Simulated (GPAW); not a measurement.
Crystal: NaTiO3.

```
Ti Na O
1.0
     3.90233    0.00000    0.00000
     0.00000    3.90233    0.00000
     0.00000    0.00000    3.90233
Ti Na O
1 1 3
Direct
  0.50000 0.50000 0.50000
  0.00000 0.00000 0.00000
  0.00000 0.50000 0.50000
  0.50000 0.00000 0.50000
  0.50000 0.50000 0.00000
```

The cell comes from a database or a generator and needn't be the stable form of this composition.

```yaml
Program: GPAW 26.7.0
Task: relaxation of cell and atoms
Functional: PBEsol
Dispersion: D3(BJ)
Potentials_or_basis: PAW data sets generated in the run's folder for this functional
Cutoff: 800 eV
Basis: pw
k_mesh: 7 × 7 × 7
Occupations: fermi-dirac, width 0.05 eV
Spin: no spin polarisation
```

At the start: pressure -7.9 GPa; volume 11.89 Å³/atom.

Q: Where does the relaxation end?

A: Over 4 steps the energy falls by 14.6 meV/atom and the volume is 11.28 Å³/atom (-5.1 %); space group Pm-3m (No. 221, to 0.05 Å).

The path:
```
step  energy change (eV)  largest force (eV/Å)  pressure (GPa)  volume (Å³)
   1              0.0000                0.0000           -7.86        59.43
   2             -0.0136                0.0000           -7.19        59.13
   3             -0.0729                0.0000            0.51        56.24
   4             -0.0731                0.0000           -0.03        56.42
```

Final structure:
```cif
data_structure
_symmetry_space_group_name_H-M 'P 1'
_symmetry_Int_Tables_number 1
_cell_length_a 3.8354
_cell_length_b 3.8354
_cell_length_c 3.8354
_cell_angle_alpha 90.000
_cell_angle_beta 90.000
_cell_angle_gamma 90.000
_cell_volume 56.42
loop_
_atom_site_label
_atom_site_type_symbol
_atom_site_fract_x
_atom_site_fract_y
_atom_site_fract_z
_atom_site_occupancy
Ti1 Ti 0.50000 0.50000 0.50000 1
Na1 Na 0.00000 0.00000 0.00000 1
O1 O 0.00000 0.50000 0.50000 1
O2 O 0.50000 0.00000 0.50000 1
O3 O 0.50000 0.50000 0.00000 1
```

Caveat: the real-space grid changes only in steps as the cell moves; an odd number of electrons without spin polarisation forces a metal; a magnetic or distorted state may lie lower; pairwise dispersion overbinds metals, which lowers pressure and volume.

Run time: the PBEsol+D3(BJ) cell relaxation behind this (5 atoms in its input) took 2.5 min (wall time) on one thread of Arm Neoverse V1. The host was shared, so the time is rough.
